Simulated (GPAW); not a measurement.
Runs of GPAW 26.7.0 on InAu3. It takes space group P-6m2 (No. 187, hexagonal). The conventional cell has a = 3.161 Å, b = 3.161 Å, c = 9.058 Å, α = 90.00°, β = 90.00°, γ = 120.00°. Au (site symmetry 3m) is surrounded by 3 In at 2.90 Å and 9 Au at 2.92 to 3.16 Å. Au (site symmetry -6m2) is surrounded by 12 Au at 2.92 to 3.16 Å. Around In (site symmetry -6m2) lie 6 Au at 2.90 Å and 6 In at 3.16 Å. The cell comes from a database or a generator and needn't be the stable form of this composition.

```csv
task,level,spin,cell,k mesh,band path,band points,spin axis theta (degrees),spin axis phi (degrees),soc after scf,mesh quality,gap on the mesh (eV),pressure (GPa),relaxed volume (Å³/atom),largest force (eV/Å)
band structure,PBEsol,"SOC, no magnetisation",as given,10 × 10 × 3,"GMKGALHA,LM,KH",80,90,0,second variation,not flagged,-,-6.5,-,(a)
relaxation of cell and atoms,PBEsol+D3(BJ),off,relaxed,6 × 6 × 2,-,-,-,-,-,coarse,none,0.0,(b),-
relaxation of cell and atoms,PBEsol,off,relaxed,6 × 6 × 2,-,-,-,-,-,coarse,none,0.1,19.23,0.01
relaxation of cell and atoms,PBEsol+D3,off,relaxed,6 × 6 × 2,-,-,-,-,-,coarse,none,0.0,18.82,0.01
relaxation of cell and atoms,PBEsol+D3(BJ)+ATM,off,relaxed,6 × 6 × 2,-,-,-,-,-,coarse,none,0.0,18.00,0.01
```

Alike in all rows: potentials or basis PAW data sets generated in the run's folder for this functional, pw; cutoff (eV) 600; smearing fermi-dirac 0.05 eV.

Fill in the values left out.

(a) 0.11; (b) 17.80.

Caveats: some runs use coarse meshes; with this Au data set, volumes or pressures lay over 1.5 % or 2 GPa off other programs in two to four cells of ten; the real-space grid changes only in steps as the cell moves (some runs); pairwise dispersion overbinds metals, which lowers pressure and volume (some runs); spin-orbit coupling was added after a scalar SCF, so levels and gaps hold it while energy, forces, pressure and moments don't (some runs); this program's spin-orbit splittings come out too wide for heavy elements (some runs).

A k mesh can miss the band edges, and rows without SOC leave out spin-orbit coupling on Au, In.

A gap of «none» marks a metal or a gap under the smearing width.

Timing: 5 timed runs behind this (inputs of 4 atoms) took 4.8 to 9.9 min of wall time each (median 7.5 min), on one thread of Arm Neoverse N1 or Arm Neoverse V1. Of these: PBEsol band structure, 5.9 min; PBEsol+D3(BJ) cell relaxation, 7.5 min; PBEsol cell relaxation, 8.7 min; PBEsol+D3 cell relaxation, 9.9 min. This isn't a like-for-like benchmark. The hosts were shared with other jobs, which can slow a run.
